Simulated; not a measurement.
# YN: biaxial against axial strain, part 3 of 3

This session takes YN and sets out to strain the cell in the xy plane and along z independently.

DFT PBEsol, scalar-relativistic, plane waves, PAW. The steps go on from the part before.

## (22) At p = 0.080, q = -0.040

input.yaml reads:

```yaml
crystal:
  lattice:
    - [0.0, 2.63358, 2.34096]
    - [2.63358, 0.0, 2.34096]
    - [2.63358, 2.63358, 0.0]
  atoms:
    - { symbol: "Y", position: [0.0, 0.0, 0.0] }
    - { symbol: "N", position: [0.5, 0.5, 0.5] }
basis:
  ecutwfc: 420
kpoints:
  mp_grid: { grid: [12, 12, 12] }
hamiltonian:
  xc: pbesol
scf:
  occupations: { method: gaussian, width: 0.03 }
output:
  forces: true
  stress: true
  eigenvalues: true
```

Command:

```
> dft run input.yaml --threads 1 --pin off --max-ram 2560MiB --backend cpu --events-out ev --progress --plain --runs-dir out
```

Log (excerpt; [...] marks lines left out):

```text
[...]
SCF converged after 6 iterations
Free energy (F): -4176.879579 eV
[...]
E sigma→0 (E₀):  -4176.879553 eV
Entropy (-TS):   -0.000051 eV (-0.026 meV/atom)
Fermi energy:    10.659155 eV
[...]
--- Forces (eV/Å), atoms counted from 1 ---
  atom   1  Y     -0.00000000     0.00000000     0.00000000
  atom   2  N      0.00000000     0.00000000     0.00000000
[...]
--- Stress (GPa, compression-positive) ---
      -19.168143       0.000000       0.000000
        0.000000     -19.168143       0.000000
        0.000000       0.000000       0.899069
  P = ⅓ Tr σ = -12.4791 GPa (-124.791 kbar)
--- Band table (eV; the first three rows and the last of 163) ---
  k-point 0: bands = ["-30.6327", "-10.4249", "-10.4249", "-10.3436", "-2.1846", "10.2893", "10.2893", "10.7481", "12.8268", "13.1480", "13.1480", "14.0267"]
[...]
```

Run time: 2.7 s. Hardware: 1 thread of Arm Neoverse V2, shared host; peak memory 0.33 GiB.

## (23) p = 0.080, q = 0.040

input.yaml: that of step 22 with these lines changed.

```diff
@@ -2,4 +2,4 @@
   lattice:
-    - [0.0, 2.63358, 2.34096]
-    - [2.63358, 0.0, 2.34096]
+    - [0.0, 2.63358, 2.53604]
+    - [2.63358, 0.0, 2.53604]
     - [2.63358, 2.63358, 0.0]
```

Command:

```
> dft run input.yaml --threads 1 --pin off --max-ram 2560MiB --backend cpu --events-out ev --progress --plain --runs-dir out
```

Log (excerpt; [...] marks lines left out):

```text
[...]
SCF converged after 6 iterations
Free energy (F): -4176.678001 eV
[...]
E sigma→0 (E₀):  -4176.678001 eV
Fermi energy:    9.635511 eV
[...]
--- Forces (eV/Å), atoms counted from 1 ---
  atom   1  Y     -0.00000000     0.00000000     0.00000000
  atom   2  N      0.00000000    -0.00000000    -0.00000000
[...]
--- Stress (GPa, compression-positive) ---
      -23.258697       0.000000      -0.000000
        0.000000     -23.258697      -0.000000
       -0.000000      -0.000000     -20.847253
  P = ⅓ Tr σ = -22.4549 GPa (-224.549 kbar)
--- Band table (eV; the first three rows and the last of 163) ---
  k-point 0: bands = ["-32.0553", "-11.8476", "-11.8476", "-11.8028", "-2.9303", "9.4181", "9.4181", "9.5072", "11.9111", "12.1568", "12.1568", "12.4212"]
[...]
```

It took 3.2 s on 1 thread of Arm Neoverse V2, shared host; peak memory 0.34 GiB.

## (24) Point p = -0.040, q = -0.040

input.yaml: that of step 23 with these lines changed.

```diff
@@ -2,5 +2,5 @@
   lattice:
-    - [0.0, 2.63358, 2.53604]
-    - [2.63358, 0.0, 2.53604]
-    - [2.63358, 2.63358, 0.0]
+    - [0.0, 2.34096, 2.34096]
+    - [2.34096, 0.0, 2.34096]
+    - [2.34096, 2.34096, 0.0]
   atoms:
```

Command:

```
> dft run input.yaml --threads 1 --pin off --max-ram 2560MiB --backend cpu --events-out ev --progress --plain --runs-dir out
```

Log (excerpt; [...] marks lines left out):

```text
[...]
SCF converged after 6 iterations
Free energy (F): -4177.042329 eV
[...]
E sigma→0 (E₀):  -4177.042329 eV
Entropy (-TS):   -0.000000 eV (-0.000 meV/atom)
Fermi energy:    13.646994 eV
[...]
--- Forces (eV/Å), atoms counted from 1 ---
  atom   1  Y     -0.00000000     0.00000000     0.00000000
  atom   2  N      0.00000000    -0.00000000     0.00000000
[...]
--- Stress (GPa, compression-positive) ---
       23.611382      -0.000000       0.000000
        0.000000      23.611382       0.000000
        0.000000      -0.000000      23.611382
  P = ⅓ Tr σ = 23.6114 GPa (236.114 kbar)
--- Band table (eV; the first three rows and the last of 72) ---
  k-point 0: bands = ["-26.3991", "-5.9328", "-5.9328", "-5.9328", "0.5832", "13.7261", "13.7261", "13.7261", "17.0038", "17.0038", "17.0038", "19.0912"]
[...]
```

Wall time 1.2 s (1 thread of Arm Neoverse V2, shared host); peak memory 0.29 GiB.

## (25) At p = -0.040, q = 0.040

input.yaml: that of step 24 with these lines changed.

```diff
@@ -2,4 +2,4 @@
   lattice:
-    - [0.0, 2.34096, 2.34096]
-    - [2.34096, 0.0, 2.34096]
+    - [0.0, 2.34096, 2.53604]
+    - [2.34096, 0.0, 2.53604]
     - [2.34096, 2.34096, 0.0]
@@ -20 +20,5 @@
   eigenvalues: true
+  write_density: true
+  write_potential: true
+  elf: true
+  volumetric_format: npy
```

Command:

```
> dft run input.yaml --threads 1 --pin off --max-ram 2560MiB --backend cpu --events-out ev --progress --plain --runs-dir out
```

Log (excerpt; [...] marks lines left out):

```text
[...]
SCF converged after 6 iterations
Free energy (F): -4177.121440 eV
[...]
E sigma→0 (E₀):  -4177.121436 eV
Entropy (-TS):   -0.000009 eV (-0.005 meV/atom)
Fermi energy:    12.613628 eV
[...]
--- Forces (eV/Å), atoms counted from 1 ---
  atom   1  Y     -0.00000000    -0.00000000     0.00000000
  atom   2  N      0.00000000     0.00000000     0.00000000
[...]
--- Stress (GPa, compression-positive) ---
       15.379723       0.000000       0.000000
        0.000000      15.379723       0.000000
        0.000000       0.000000      -6.970871
  P = ⅓ Tr σ = 7.9295 GPa (79.295 kbar)
--- Band table (eV; the first three rows and the last of 163) ---
  k-point 0: bands = ["-27.8886", "-7.5753", "-7.5066", "-7.5066", "-0.4468", "12.2891", "12.6612", "12.6612", "15.2219", "15.9984", "15.9984", "16.0078"]
[...]
```

It took 3.3 s on 1 thread of Arm Neoverse V2, shared host; peak memory 0.33 GiB.

The maps below are laid out on this run's own conventional cell (a, b, c = 3.311, 3.311, 5.072 Å).

Density in a lattice plane of the grid's cell (edges 3.31 and 5.07 Å, at 0.000 of the third edge), which holds Y and N.

Ten even steps from '0' (0.07 e/Å³) to '9' (3.63 e/Å³):
```
9985200000002589
8763100000001367
4321000000000123
1100000000000001
0000000000000000
0000000000000000
2210000000000012
5532100000001235
9863100000001368
9974100000001479
9863100000001368
5532100000001235
2210000000000012
0000000000000000
0000000000000000
1100000000000001
4321000000000123
8763100000001367
9985200000002589
8996310000013699
```
Columns run along the first of these edges and rows up along the second, over one cell in 16 and 20 even steps from the bottom left corner. Atoms in the plane (fractional): Y at (0.00, 0.00), N at (0.00, 0.50).

ELF in the same plane.

Ten even steps from ' ' (0.05) to '@' (0.84):
```
**%%@@@@##--          --##@@@@%%
@@@@@@%%++..          ..++%%@@@@
@@@@%%++::              ::++%%@@
====::..                  ..::==
..........              ........
++++++====::..      ..::====++++
@@@@@@%%##++::..  ..::++##%%@@@@
%%%%@@@@%%**--..  ..--**%%@@@@%%
--++%%@@@@##--..  ..--##@@@@%%++
  ::##@@@@##--..  ..--##@@@@##::
--++%%@@@@##--..  ..--##@@@@%%++
%%%%@@@@%%**--..  ..--**%%@@@@%%
@@@@@@%%##++::..  ..::++##%%@@@@
++++++====::..      ..::====++++
..........              ........
====::..                  ..::==
@@@@%%++::              ::++%%@@
@@@@@@%%++..          ..++%%@@@@
**%%@@@@##--          --##@@@@%%
--++@@@@%%--          --%%@@@@++
```
Columns run along the first of these edges and rows up along the second, over one cell in 16 and 20 even steps from the bottom left corner. Atoms in the plane (fractional): Y at (0.00, 0.00), N at (0.00, 0.50).

Both are smooth fields of the valence electrons: close to the nuclei they are not physical.

Outside the cores ELF peaks at 0.83 in the shell around N, 0.7 Å from N.

## (26) Point p = 0.040, q = -0.040

input.yaml reads:

```yaml
crystal:
  lattice:
    - [0.0, 2.53604, 2.34096]
    - [2.53604, 0.0, 2.34096]
    - [2.53604, 2.53604, 0.0]
  atoms:
    - { symbol: "Y", position: [0.0, 0.0, 0.0] }
    - { symbol: "N", position: [0.5, 0.5, 0.5] }
basis:
  ecutwfc: 420
kpoints:
  mp_grid: { grid: [12, 12, 12] }
hamiltonian:
  xc: pbesol
scf:
  occupations: { method: gaussian, width: 0.03 }
output:
  forces: true
  stress: true
  eigenvalues: true
```

Command:

```
> dft run input.yaml --threads 1 --pin off --max-ram 2560MiB --backend cpu --events-out ev --progress --plain --runs-dir out
```

Log (excerpt; [...] marks lines left out):

```text
[...]
SCF converged after 6 iterations
Free energy (F): -4177.114406 eV
[...]
E sigma→0 (E₀):  -4177.114386 eV
Entropy (-TS):   -0.000040 eV (-0.020 meV/atom)
Fermi energy:    11.568327 eV
[...]
--- Forces (eV/Å), atoms counted from 1 ---
  atom   1  Y     -0.00000000     0.00000000     0.00000000
  atom   2  N      0.00000000    -0.00000000     0.00000000
[...]
--- Stress (GPa, compression-positive) ---
      -11.882920       0.000000      -0.000000
        0.000000     -11.882920      -0.000000
       -0.000000      -0.000000       7.166709
  P = ⅓ Tr σ = -5.5330 GPa (-55.330 kbar)
--- Band table (eV; the first three rows and the last of 163) ---
  k-point 0: bands = ["-29.3498", "-9.0751", "-9.0751", "-9.0329", "-1.3733", "11.2931", "11.2931", "11.6655", "14.2796", "14.2796", "14.6389", "14.9460"]
[...]
```

It took 2.5 s on 1 thread of Arm Neoverse V2, shared host; peak memory 0.33 GiB.

## (27) p = 0.040, q = 0.040

input.yaml: that of step 26 with these lines changed.

```diff
@@ -2,4 +2,4 @@
   lattice:
-    - [0.0, 2.53604, 2.34096]
-    - [2.53604, 0.0, 2.34096]
+    - [0.0, 2.53604, 2.53604]
+    - [2.53604, 0.0, 2.53604]
     - [2.53604, 2.53604, 0.0]
```

Command:

```
> dft run input.yaml --threads 1 --pin off --max-ram 2560MiB --backend cpu --events-out ev --progress --plain --runs-dir out
```

Log (excerpt; [...] marks lines left out):

```text
[...]
SCF converged after 6 iterations
Free energy (F): -4177.005134 eV
[...]
E sigma→0 (E₀):  -4177.005134 eV
Fermi energy:    10.506222 eV
[...]
--- Forces (eV/Å), atoms counted from 1 ---
  atom   1  Y     -0.00000000     0.00000000     0.00000000
  atom   2  N      0.00000000    -0.00000000     0.00000000
[...]
--- Stress (GPa, compression-positive) ---
      -16.950419       0.000000      -0.000000
       -0.000000     -16.950419      -0.000000
       -0.000000      -0.000000     -16.950419
  P = ⅓ Tr σ = -16.9504 GPa (-169.504 kbar)
--- Band table (eV; the first three rows and the last of 72) ---
  k-point 0: bands = ["-30.7928", "-10.5404", "-10.5404", "-10.5404", "-2.2007", "10.3634", "10.3634", "10.3634", "13.2859", "13.2859", "13.2859", "13.4967"]
[...]
```

Wall time 1.4 s (1 thread of Arm Neoverse V2, shared host); peak memory 0.3 GiB.

## (28) Results of the scan

Energy above the undisturbed cell in meV/atom; points alike by symmetry are filled in, and a dash was not computed:

| p \ q | -0.080 | -0.040 | 0.000 | 0.040 | 0.080 |
| --- | --- | --- | --- | --- | --- |
| -0.080 | 510.1 | 359.8 | 291.2 | 275.4 | 292.6 |
| -0.040 | 222.0 | 98.4 | 53.5 | 58.9 | 94.7 |
| 0.000 | 117.8 | 20.3 | 0.0 | 27.8 | 83.7 |
| 0.040 | 134.4 | 62.4 | 66.5 | 117.0 | 193.8 |
| 0.080 | 227.1 | 179.8 | 207.6 | 280.6 | 378.2 |

Pressure in GPa:

```csv
p \ q,-0.080,-0.040,0.000,0.040,0.080
-0.080,66.3,50.9,39.9,32.1,26.5
-0.040,36.6,23.6,14.4,7.9,3.5
0.000,17.2,5.8,-2.1,-7.5,-11.0
0.040,4.6,-5.5,-12.4,-17.0,-19.8
0.080,-3.4,-12.5,-18.5,-22.5,-24.8
```

Gap on the mesh in eV:

```
 p \ q  -0.080  -0.040  0.000  0.040  0.080
-0.080    0.00    0.00   0.00   0.00   0.00
-0.040    0.00    0.00   0.00   0.00   0.00
 0.000    0.00    0.00   0.10   0.09   0.11
 0.040    0.00    0.00   0.06   0.29   0.28
 0.080    0.00    0.00   0.04   0.26   0.41
```

Where the gap reads zero, the mesh chosen for the insulator is on the coarse side.

## (29) Summary of results

The summary covers parts 1 to 3.

```
                         quantity                                        value
                    highest point  510.1 meV/atom at (p, q) = (-0.080, -0.080)
lowest point away from the origin             20.3 meV/atom at (0.000, -0.040)
```

**Reading.** The undisturbed cell is the lowest computed point. At |p| = |q| = 0.080, points where p and q have the same sign cost 444.1 meV/atom on average, those of opposite sign 259.9: stretching in the plane is cheaper with a contraction along z. The gap on the mesh runs from 0.00 to 0.41 eV over the map.
